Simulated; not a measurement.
# WHO+ (singlet): trial inputs and their diagnosis at a displaced geometry (v2)

3 inputs are run for WHO+ (singlet) as typed; the log has to tell whether the result can be used and what must change.

The runs use an electronic-structure code, Gaussian basis; the settings change from run to run.

21 further runs of the same task are left out: 3 for a known fault of the program, 9 that didn't finish, 9 set aside as unsound or not needed. Runs told in other sessions of the task aren't counted.

## Step 1: What is computed

The geometry is a PBE0/def2-TZVP stationary point (not a proven minimum) with its atoms shifted at random (size 0.100 Å). No spin-orbit coupling is included. Elements past krypton take def2 core potentials.

3 atoms, charge 1, spin multiplicity 1.

Atoms are counted from 1 here; the program's logs count them from 0.

Bond lengths: W1–O2 1.708 Å, O2–H3 0.985 Å. Angles: W1–O2–H3 169.8°.

Geometry (Å):

| atom | x (Å) | y (Å) | z (Å) |
| --- | --- | --- | --- |
| W1 | 0.0844 | 0.0052 | 1.4605 |
| O2 | -0.0805 | 0.0136 | -0.2395 |
| H3 | -0.0039 | -0.0188 | -1.2210 |

## Step 2: Input 1

in.yaml reads:

```yaml
crystal:
  periodic: [false, false, false]
  atoms:
    - {symbol: W, position_ang: [0.084376, 0.005225, 1.460498]}
    - {symbol: O, position_ang: [-0.080498, 0.013599, -0.239509]}
    - {symbol: H, position_ang: [-0.003878, -0.018825, -1.220989]}
basis:
  gaussian: {orbitals: def2-SVP}
total_charge: 1
magnetization: {spin_polarized: true, initial_magnetization: 4}
correlation: {method: ccsd_t, electrons: outside_noble_gas}
accuracy: high
```

Started as:

```console
> dft run in.yaml --threads 1 --pin off --events-out ev --progress --plain --max-ram 2393MiB
```

What it wrote:

```text
Functional definition: HF
  name "HF"
  cite "Fock, Z. Phys. 61, 126 (1930) doi:10.1007/BF01340294"
  parent pbe
  exchange = exact_x
  correlation = 0
1005 factors; integrals over basis functions are off by at most 3.6e-9 eV
mean field evaluation 1: about -3842.6529 eV, gradient 4.5e1 eV
mean field evaluation 2: about -3842.7930 eV, gradient 4.5e1 eV
mean field evaluation 4: about -3849.9999 eV, gradient 3.7e0 eV
mean field evaluation 8: about -3850.2368 eV, gradient 5.0e-1 eV
mean field evaluation 16: about -3850.2437 eV, gradient 1.2e-5 eV
mean field evaluation 32: about -3850.0266 eV, gradient 1.6e0 eV
mean field evaluation 64: about -3850.2437 eV, gradient 9.0e-7 eV
mean field evaluation 96: about -3850.2110 eV, gradient 1.1e-6 eV
mean field evaluation 128: about -3850.2274 eV, gradient 1.5e-1 eV
mean field evaluation 160: about -3850.1051 eV, gradient 2.4e0 eV
mean field evaluation 192: about -3843.7952 eV, gradient 1.5e0 eV
mean field evaluation 224: about -3842.8723 eV, gradient 7.8e0 eV
mean field evaluation 256: about -3849.4541 eV, gradient 2.0e0 eV
mean field evaluation 288: about -3848.8830 eV, gradient 1.0e-2 eV
mean field evaluation 320: about -3848.8830 eV, gradient 1.5e-2 eV
mean field evaluation 352: about -3848.4975 eV, gradient 2.4e-2 eV
mean field evaluation 384: about -3846.6456 eV, gradient 1.7e0 eV
mean field evaluation 416: about -3846.7072 eV, gradient 4.0e-3 eV
mean field evaluation 448: about -3846.6894 eV, gradient 4.4e-1 eV
mean field evaluation 480: about -3840.9630 eV, gradient 2.2e1 eV
mean field evaluation 512: about -3844.1848 eV, gradient 4.2e-2 eV
mean field evaluation 544: about -3844.1889 eV, gradient 2.7e-1 eV
mean field evaluation 576: about -3843.3351 eV, gradient 2.0e0 eV
mean field evaluation 608: about -3843.9692 eV, gradient 3.9e-3 eV
mean field evaluation 640: about -3843.9397 eV, gradient 7.0e-2 eV
mean field evaluation 672: about -3843.8524 eV, gradient 1.6e-1 eV
mean field evaluation 704: about -3843.8399 eV, gradient 1.9e-2 eV
mean field evaluation 736: about -3843.8768 eV, gradient 1.8e-1 eV
mean field evaluation 768: about -3843.8613 eV, gradient 7.9e-3 eV
mean field evaluation 800: about -3843.6527 eV, gradient 8.4e-3 eV
mean field evaluation 832: about -3843.5984 eV, gradient 2.6e-1 eV
mean field evaluation 864: about -3843.5976 eV, gradient 6.5e-3 eV
mean field evaluation 896: about -3843.5874 eV, gradient 8.3e-2 eV
mean field evaluation 928: about -3848.6621 eV, gradient 1.3e-4 eV
mean field evaluation 960: about -3842.9722 eV, gradient 2.8e-3 eV
mean field evaluation 992: about -3842.9989 eV, gradient 3.1e-3 eV
mean field evaluation 1024: about -3842.9610 eV, gradient 8.8e-1 eV
mean field evaluation 1056: about -3850.1759 eV, gradient 9.1e-1 eV
mean field evaluation 1088: about -3842.2504 eV, gradient 8.5e0 eV
mean field evaluation 1120: about -3848.5746 eV, gradient 2.7e0 eV
mean field evaluation 1152: about -3847.2665 eV, gradient 5.8e0 eV
mean field evaluation 1184: about -3848.6791 eV, gradient 1.4e-1 eV
mean field evaluation 1216: about -3846.6654 eV, gradient 3.6e0 eV
mean field -3850.24366929 eV, -141.4938450576 hartree, gradient 2.4e-8 eV, S^2 6.021721; 19 other end points of the search recorded, 0 dependent functions left out
determinant -3850.24366929 eV, -141.4938450576 hartree, with singles and doubles -3857.51719778 eV, -141.7611422995 hartree
determinant -3850.21102645 eV, -141.4926454554 hartree, with singles and doubles -3857.47720342 eV, -141.7596725338 hartree
determinant -3848.88300751 eV, -141.4438416594 hartree, with singles and doubles -3855.94613357 eV, -141.7034067545 hartree
determinant -3848.88297492 eV, -141.4438404618 hartree, with singles and doubles -3855.94609969 eV, -141.7034055096 hartree
determinant -3848.66207619 eV, -141.4357225830 hartree, with singles and doubles -3855.66245428 eV, -141.6929817331 hartree
determinant -3848.49757139 eV, -141.4296771432 hartree, with singles and doubles -3855.78270484 eV, -141.6974008597 hartree
determinant -3846.74466897 eV, -141.3652591673 hartree, with singles and doubles -3853.92569917 eV, -141.6291571598 hartree
determinant -3850.24366929 eV, -141.4938450576 hartree, with singles and doubles -3857.51968296 eV, -141.7612336280 hartree
determinant -3850.21102645 eV, -141.4926454554 hartree, with singles and doubles -3857.47954496 eV, -141.7597585838 hartree
5 core orbitals not correlated: weight in the atoms' cores, before any rotation towards them, 0.971 or more for the frozen orbitals, at most 0.022 for the correlated occupied ones
reference -3850.24366929 eV, -141.4938450576 hartree; 8, 4 occupied and 38, 42 virtual orbitals, 1005 factors
second order -7.08231848 eV of doubles, -0.00000000 eV of singles
cycle   1  -7.27601509 eV  change   -1.4e-6 eV  update   3.3e-6
cycle   2  -7.27601487 eV  change    2.2e-7 eV  update   2.2e-6
cycle   3  -7.27601638 eV  change   -1.5e-6 eV  update   1.6e-6
cycle   4  -7.27601601 eV  change    3.7e-7 eV  update   6.3e-7
cycle   5  -7.27601611 eV  change   -1.0e-7 eV  update   3.7e-7
cycle   6  -7.27601614 eV  change   -3.2e-8 eV  update   2.5e-7
cycle   7  -7.27601603 eV  change    1.1e-7 eV  update   1.5e-7
cycle   8  -7.27601597 eV  change    6.3e-8 eV  update   8.2e-8
cycle   9  -7.27601599 eV  change   -2.1e-8 eV  update   4.2e-8
cycle  10  -7.27601601 eV  change   -1.4e-8 eV  update   2.7e-8
cycle  11  -7.27601606 eV  change   -5.1e-8 eV  update   6.9e-8
cycle  12  -7.27601606 eV  change   -8.6e-9 eV  update   2.5e-8
cycle  13  -7.27601605 eV  change    1.8e-8 eV  update   1.1e-8
cycle  14  -7.27601605 eV  change   -5.2e-9 eV  update   7.0e-9
cycle  15  -7.27601605 eV  change    3.2e-9 eV  update   3.4e-9
cycle  16  -7.27601605 eV  change  -4.0e-10 eV  update   2.0e-9
cycle  17  -7.27601605 eV  change  -5.3e-10 eV  update   1.3e-9
perturbative correction -0.23156310 eV, -0.0085097870 hartree
Total energy: -3857.75124844 eV, -141.7697435025 hartree
```

Run time: 20 s. Hardware: 1 thread of Arm Neoverse V2, shared host.

Diagnosis: The run converged, which proves nothing about the input. Far too many unpaired electrons are asked for. Its energy belongs to the state of multiplicity 5, not to the singlet that was meant. Cure: set initial_magnetization to that of the wanted state.

## Step 3: Input 2

in.yaml reads:

```yaml
crystal:
  periodic: [false, false, false]
  atoms:
    - {symbol: W, position_ang: [0.084376, 0.005225, 1.460498]}
    - {symbol: O, position_ang: [-0.080498, 0.013599, -0.239509]}
    - {symbol: H, position_ang: [-0.003878, -0.018825, -1.220989]}
basis:
  gaussian: {orbitals: def2-SVP}
total_charge: 1
magnetization: {spin_polarized: false, initial_magnetization: 4}
correlation: {active_space: {ras: {orbitals: [4, 4, 38], electrons: 12, max_holes: 2, max_particles: 2}, fixed_orbitals: true}}
accuracy: high
scf: {lower_state_search: off}
```

Same command.

What it wrote:

```text
Functional definition: HF
  name "HF"
  cite "Fock, Z. Phys. 61, 126 (1930) doi:10.1007/BF01340294"
  parent pbe
  exchange = exact_x
  correlation = 0
these checks for a lower state are left out or cut short: stability, starts, cluster_reference, orbital_swaps, neighbouring_geometries, increment
1005 factors; integrals over basis functions are off by at most 3.6e-9 eV
mean field evaluation 1: about -3842.1238 eV, gradient 6.4e1 eV
mean field evaluation 2: about -3842.2541 eV, gradient 6.3e1 eV
mean field evaluation 4: about -3849.8687 eV, gradient 6.4e0 eV
mean field evaluation 8: about -3850.0696 eV, gradient 7.2e-1 eV
mean field evaluation 16: about -3850.0730 eV, gradient 8.9e-7 eV
mean field -3850.07296989 eV, -141.4875719704 hartree, gradient 4.5e-8 eV, S^2 6.000000; 0 other end points of the search recorded, 0 dependent functions left out
reference -3850.07296989 eV, -141.4875719704 hartree; 13, 9 occupied and 38, 42 virtual orbitals, 1005 factors
state -3856.95959809 eV, -141.7406508886 hartree
Total energy: -3856.95959809 eV, -141.7406508886 hartree
Checks for a lower state left out: stability, starts, cluster_reference, orbital_swaps, neighbouring_geometries, increment
```

Wall time 19 s (1 thread of Arm Neoverse V2, shared host).

Diagnosis: The run converged, which proves nothing about the input. Far too many unpaired electrons are asked for. Its energy belongs to the state of multiplicity 5, not to the singlet that was meant. Fix: set initial_magnetization to that of the wanted state.

## Step 4: Input 3

in.yaml reads:

```yaml
crystal:
  periodic: [false, false, false]
  atoms:
    - {symbol: W, position_ang: [0.084376, 0.005225, 1.460498]}
    - {symbol: O, position_ang: [-0.080498, 0.013599, -0.239509]}
    - {symbol: H, position_ang: [-0.003878, -0.018825, -1.220989]}
basis:
  gaussian: {orbitals: def2-SVP}
total_charge: 1
hamiltonian: {xc: pbe0}
correlation: {method: fic_mrcisd_q, electrons: all, active_space: {window: {electrons: 2, orbitals: 2}}}
accuracy: high
```

The command is unchanged.

What it wrote:

```text
Error: invalid value for `correlation.active_space`: it starts from restricted Hartree–Fock orbitals; set hamiltonian.xc: hf without magnetization.spin_polarized
```

It took 0.03 s on 1 thread of Arm Neoverse V2, shared host.

**Diagnosis.** The run was refused. An active space is asked on a functional's orbitals. Fix: start from Hartree-Fock.

## Step 5: Summary

| input | level | ended | cause | time |
| --- | --- | --- | --- | --- |
| 1 | CCSD(T) on UHF/def2-SVP | converged | far too many unpaired electrons are asked for | 20 s |
| 2 | CISD/def2-SVP | converged | far too many unpaired electrons are asked for | 19 s |
| 3 | MRCISD+Q(2,2)/def2-SVP | refused | an active space is asked on a functional's orbitals | 0.03 s |

2 converged, 1 refused. The input that converges on a wrong geometry or spin is the dangerous one: no error points at it, so geometry and ⟨S²⟩ have to be checked.
